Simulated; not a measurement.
**LaPd3: stress in a strained cell**

LaPd3 is deformed so: zz strain of +2 %. What stress and forces result, by LAPW, PAW and all-electron datasets made for the crystal?

Computed with an electronic-structure code (DFT PBEsol, scalar-relativistic, unless a step's input says otherwise).

## Step 1: The structure to begin with

The structure is cubic, space group Pm-3m (No. 221). The conventional cell has a = 4.228 Å, b = 4.228 Å, c = 4.228 Å, α = 90.00°, β = 90.00°, γ = 90.00°. Around La (site symmetry m-3m) lie 12 Pd at 2.99 Å. Pd (site symmetry 4/mmm) has 8 Pd at 2.99 Å and 4 La at 2.99 Å in its first shell of neighbours.

Coordinates:

```cif
data_structure
_symmetry_space_group_name_H-M 'P 1'
_symmetry_Int_Tables_number 1
_cell_length_a 4.2280
_cell_length_b 4.2280
_cell_length_c 4.2280
_cell_angle_alpha 90.000
_cell_angle_beta 90.000
_cell_angle_gamma 90.000
_cell_volume 75.58
loop_
_atom_site_label
_atom_site_type_symbol
_atom_site_fract_x
_atom_site_fract_y
_atom_site_fract_z
_atom_site_occupancy
La1 La 0.00000 0.00000 0.00000 1
Pd1 Pd 0.00000 0.50000 0.50000 1
Pd2 Pd 0.50000 0.00000 0.50000 1
Pd3 Pd 0.50000 0.50000 0.00000 1
```

Atoms are numbered in the order of the input: La1, Pd2, Pd3, Pd4.

## Step 2: After the deformation

Space group Pm-3m before, P4/mmm after.

## Step 3: All-electron LAPW

input.yaml reads:

```yaml
crystal:
  lattice:
    - [4.228, 0.0, 0.0]
    - [0.0, 4.228, 0.0]
    - [0.0, 0.0, 4.31256]
  atoms:
    - { symbol: La, position: [0.0, 0.0, 0.0] }
    - { symbol: Pd, position: [0.0, 0.5, 0.5] }
    - { symbol: Pd, position: [0.5, 0.0, 0.5] }
    - { symbol: Pd, position: [0.5, 0.5, 0.0] }
kpoints:
  mp_grid: { grid: [9, 9, 9] }
  band_path:
    path:
      - [0.0, 0.0, 0.0]
      - [0.0, 0.5, 0.0]
      - [0.5, 0.5, 0.0]
      - [0.0, 0.0, 0.0]
      - [0.0, 0.0, 0.5]
      - [0.0, 0.5, 0.5]
      - [0.5, 0.5, 0.5]
      - [0.0, 0.0, 0.5]
      - [0.0, 0.5, 0.0]
    npoints: 5
scf:
  occupations: { method: fermi_dirac, width: 0.03 }
hamiltonian:
  xc: pbesol
  pseudopotentials: { kind: all_electron, lapw: { basis_error: 0.001 } }
output:
  forces: true
  stress: true
  eigenvalues: true
```

On the command line:

```sh
$ dft run input.yaml --threads 1 --pin off --max-ram 4096MiB --backend cpu --events-out ev --progress --plain --runs-dir out
```

Output, cut to the lines that bear on the results:

```text
LAPW: plane waves up to 7.617 Å⁻¹, error target 1.0e-3 eV per atom; small_component_spin mean_spin; Pd in spheres of 1.495 Å, 18 of its electrons in bands, Dirac shells []; La in spheres of 1.495 Å, 29 of its electrons in bands, Dirac shells []
[...]
Pseudopotentials: kind: all_electron
Pseudopotential: La, LAPW, valence charge 29, Koelling and Harmon's equation, gaussian nucleus
Pseudopotential: Pd, LAPW, valence charge 18, Koelling and Harmon's equation, gaussian nucleus
Functional definition: PBEsol
[...]
Crystal: 4 atoms, lattice volume = 77.091 Å³
Basis set: ecut = 221.05349093746182 eV, 595 PW (Γ), exchange–correlation at level 2
Bands: 50, of which v1, the nominal top of the filled ones, is band 42 counted from 1 (41 counted from 0)
Symmetry: 16 space group operations
Space group: P4/mmm (ITA 123), of the structure as read, at distance tolerance 4.3e-5 Å
k-points: 75 of 729
[...]
SCF iter   1: F=—  HF=-642754.850867 eV  |F-HF|=—  |Δ(HF+E_count)|=         —  Δρ=1.70e-1  dr2=6.48e1  ethr=7.81e-2  ⟨swp⟩=2.0  Hψ=23682  notcnv=0
[...]
the basis was enlarged: its passes take 905.8 KiB over the memory plan, 1 of 1 planned eigensolver slots
[...]
SCF iter  12: F=-642743.867801 eV  HF=-642743.867801 eV  |F-HF|=1.76e-8  |Δ(HF+E_count)|=   3.38e-7  Δρ=3.11e-6  dr2=1.19e-8  ethr=4.61e-10  ⟨swp⟩=2.0  Hψ=11147  notcnv=0
[...]
NSCF: frozen V_eff on 41 k-points
SCF converged after 12 iterations
Free energy (F): -642743.867801 eV
[...]
E sigma→0 (E₀):  -642743.864863 eV
Entropy (-TS):   -0.005876 eV (-1.469 meV/atom)
Fermi energy:    18.592125 eV
[...]
--- Forces (eV/Å), atoms counted from 1 ---
  atom   1  La    -0.00000000     0.00000000     0.00000000
  atom   2  Pd     0.00000000     0.00000000     0.00000000
  atom   3  Pd    -0.00000000    -0.00000000     0.00000000
  atom   4  Pd     0.00000000    -0.00000000     0.00000000
[...]
--- Stress (GPa, compression-positive) ---
       -7.699290       0.000000       0.000000
        0.000000      -7.699290       0.000000
        0.000000       0.000000      -8.879320
  P = ⅓ Tr σ = -8.0926 GPa (-80.926 kbar)
--- Band table (eV; the first three rows and the last of 75) ---
[...]
```

Run time: 2.1 min. Hardware: 1 thread of Arm Neoverse V1, shared host; peak memory 0.77 GiB.

Read from it: pressure -8.09 GPa; no gap.

## Step 4: PAW on the default files

input.yaml reads:

```yaml
crystal:
  lattice:
    - [4.228, 0.0, 0.0]
    - [0.0, 4.228, 0.0]
    - [0.0, 0.0, 4.31256]
  atoms:
    - { symbol: La, position: [0.0, 0.0, 0.0] }
    - { symbol: Pd, position: [0.0, 0.5, 0.5] }
    - { symbol: Pd, position: [0.5, 0.0, 0.5] }
    - { symbol: Pd, position: [0.5, 0.5, 0.0] }
kpoints:
  mp_grid: { grid: [9, 9, 9] }
scf:
  occupations: { method: fermi_dirac, width: 0.03 }
hamiltonian:
  xc: pbesol
  pseudopotentials: { kind: paw }
output:
  forces: true
  stress: true
  eigenvalues: true
  efg: { contact_densities: true }
```

On the command line:

```sh
$ dft run input.yaml --threads 1 --pin off --max-ram 4096MiB --backend cpu --events-out ev --progress --plain --runs-dir out
```

Output, cut to the lines that bear on the results:

```text
Pd, La: output.efg is read without spin–orbit coupling, which moves field gradients at and beside such atoms by some per cent and up to a factor of two; PAW files take it under magnetization.noncollinear and magnetization.spin_orbit
[...]
Pseudopotentials: kind: paw
Pseudopotential: La, paw, valence charge 11, recommended cutoff 420 eV (normal)
Pseudopotential: Pd, paw, valence charge 18, recommended cutoff 420 eV (normal)
[... 1 set-up line as earlier in the session ...]
[...]
Crystal: 4 atoms, lattice volume = 77.091 Å³
Basis set: ecut = 420 eV, 1491 PW (Γ), exchange–correlation on 60×60×60 points (8 copies of the dense FFT grid, shifted against one another)
Bands: 39, of which v1, the nominal top of the filled ones, is band 33 counted from 1 (32 counted from 0)
[... 2 set-up lines as earlier in the session ...]
k-points: 75 of 729
[...]
--- Stress (GPa, compression-positive) ---
       -7.680762       0.000000       0.000000
        0.000000      -7.680762       0.000000
        0.000000       0.000000      -8.861736
  P = ⅓ Tr σ = -8.0744 GPa (-80.744 kbar)
--- PAW observables at the nuclei: V_zz in 10²¹ V/m², potentials from the cell's mean, atoms counted from 1 ---
  atom   1  La V_zz =    -1.106593   η = 0.0000   by run symmetry: allowed
            electrostatic potential = -9882.245467 V   contact ρ = 2244065.626601 e/Å³
  atom   2  Pd V_zz =    -9.813985   η = 0.0685   by run symmetry: allowed
            electrostatic potential = -7252.940581 V   contact ρ = 864345.603515 e/Å³
  atom   3  Pd V_zz =    -9.813985   η = 0.0685   by run symmetry: allowed
            electrostatic potential = -7252.940581 V   contact ρ = 864345.603515 e/Å³
  atom   4  Pd V_zz =   -10.877972   η = 0.0000   by run symmetry: allowed
            electrostatic potential = -7252.890178 V   contact ρ = 864346.535207 e/Å³
--- Band table (eV; the first three rows and the last of 75) ---
[...]
```

Run time: 17 s. Hardware: 1 thread of Arm Neoverse V1, shared host; peak memory 0.52 GiB.

Result: pressure -8.07 GPa; no gap; Vzz La1 -1.11 (η = 0.00), Pd2 -9.81 (η = 0.07), Pd4 -10.88 (η = 0.00) (10²¹ V/m²).

## Step 5: All-electron PAW on datasets made for the crystal

Edit input.yaml of step 4 so:

```diff
@@ -16,3 +16,3 @@
   xc: pbesol
-  pseudopotentials: { kind: paw }
+  pseudopotentials: { kind: all_electron, datasets: crystal }
 output:
```

On the command line:

```sh
$ dft run input.yaml --threads 1 --pin off --max-ram 4096MiB --backend cpu --events-out ev --progress --plain --runs-dir out
```

Output, cut to the lines that bear on the results:

```text
[...]
band count auto-derived: 36 (N_el = 41.0; filled up to band 21; 25 by the electrons, moments and atoms)
Pd, La: output.efg is read without spin–orbit coupling, which moves field gradients at and beside such atoms by some per cent and up to a factor of two; PAW files take it under magnetization.noncollinear and magnetization.spin_orbit
[...]
[... 1 set-up line as earlier in the session ...]
Pseudopotential: La, paw, valence charge 11, recommended cutoff 260 eV (normal), Koelling and Harmon's equation, gaussian nucleus
Pseudopotential: Pd, paw, valence charge 18, recommended cutoff 260 eV (normal), Koelling and Harmon's equation, gaussian nucleus
[... 1 set-up line as earlier in the session ...]
[...]
Crystal: 4 atoms, lattice volume = 77.091 Å³
Basis set: ecut = 260 eV, 739 PW (Γ), exchange–correlation on 48×48×48 points (8 copies of the dense FFT grid, shifted against one another)
[...]
       -7.699346       0.000000       0.000000
        0.000000      -7.699346       0.000000
        0.000000       0.000000      -8.879728
  P = ⅓ Tr σ = -8.0928 GPa (-80.928 kbar)
  It holds what live shells' own plane waves past their cutoff add
--- PAW observables at the nuclei: V_zz in 10²¹ V/m², potentials from the cell's mean, atoms counted from 1 ---
  atom   1  La V_zz =    -1.117926   η = 0.0000   by run symmetry: allowed
            electrostatic potential = -9880.016090 V   contact ρ = 2243614.154776 e/Å³
  atom   2  Pd V_zz =    -9.643874   η = 0.0694   by run symmetry: allowed
            electrostatic potential = -7251.129786 V   contact ρ = 864347.899909 e/Å³
  atom   3  Pd V_zz =    -9.643874   η = 0.0694   by run symmetry: allowed
            electrostatic potential = -7251.129786 V   contact ρ = 864347.899916 e/Å³
  atom   4  Pd V_zz =   -10.705568   η = 0.0000   by run symmetry: allowed
            electrostatic potential = -7251.079459 V   contact ρ = 864348.873811 e/Å³
--- Band table (eV; the first three rows and the last of 75) ---
[...]
```

Run time: 40 s. Hardware: 1 thread of Arm Neoverse V1, shared host; peak memory 0.84 GiB.

Result: pressure -8.09 GPa; no gap; Vzz La1 -1.12 (η = 0.00), Pd2 -9.64 (η = 0.07), Pd4 -10.71 (η = 0.00) (10²¹ V/m²).

## Step 6: Side by side

Stress (GPa, compression positive):

| method | xx | yy | zz | yz | xz | xy |
| --- | --- | --- | --- | --- | --- | --- |
| LAPW | -7.70 | -7.70 | -8.88 | 0.00 | 0.00 | 0.00 |
| PAW | -7.68 | -7.68 | -8.86 | 0.00 | 0.00 | 0.00 |
| crystal datasets | -7.70 | -7.70 | -8.88 | 0.00 | 0.00 | 0.00 |

| method | pressure (GPa) | Vzz La1 (10²¹ V/m²) | Vzz Pd2 (10²¹ V/m²) | Vzz Pd4 (10²¹ V/m²) | SCF cycles, by the record's count |
| --- | --- | --- | --- | --- | --- |
| LAPW | -8.09 | – | – | – | 12 |
| PAW | -8.07 | -1.11 | -9.81 | -10.88 | 7 |
| crystal datasets | -8.09 | -1.12 | -9.64 | -10.71 | 10 |

## Step 7: What came out

```
                                 quantity                                              value
                                 pressure  LAPW -8.09, PAW -8.07, crystal datasets -8.09 GPa
largest shear or deviatoric stress (LAPW)                                           0.79 GPa
```

In words: The largest part of the stress beyond the pressure is 0.79 GPa in size, in the zz component; the atoms are carried along and not relaxed. No run of the undeformed cell stands beside it, so pressure and stress hold what the given cell had before the change, as far as its symmetry allows. PAW: stress within 0.02 GPa of LAPW. Crystal datasets: stress within 0.01 GPa of LAPW. Spin-orbit coupling is left out, though the cell holds La; in elements this heavy it can shift bands and gaps by tenths of an eV.
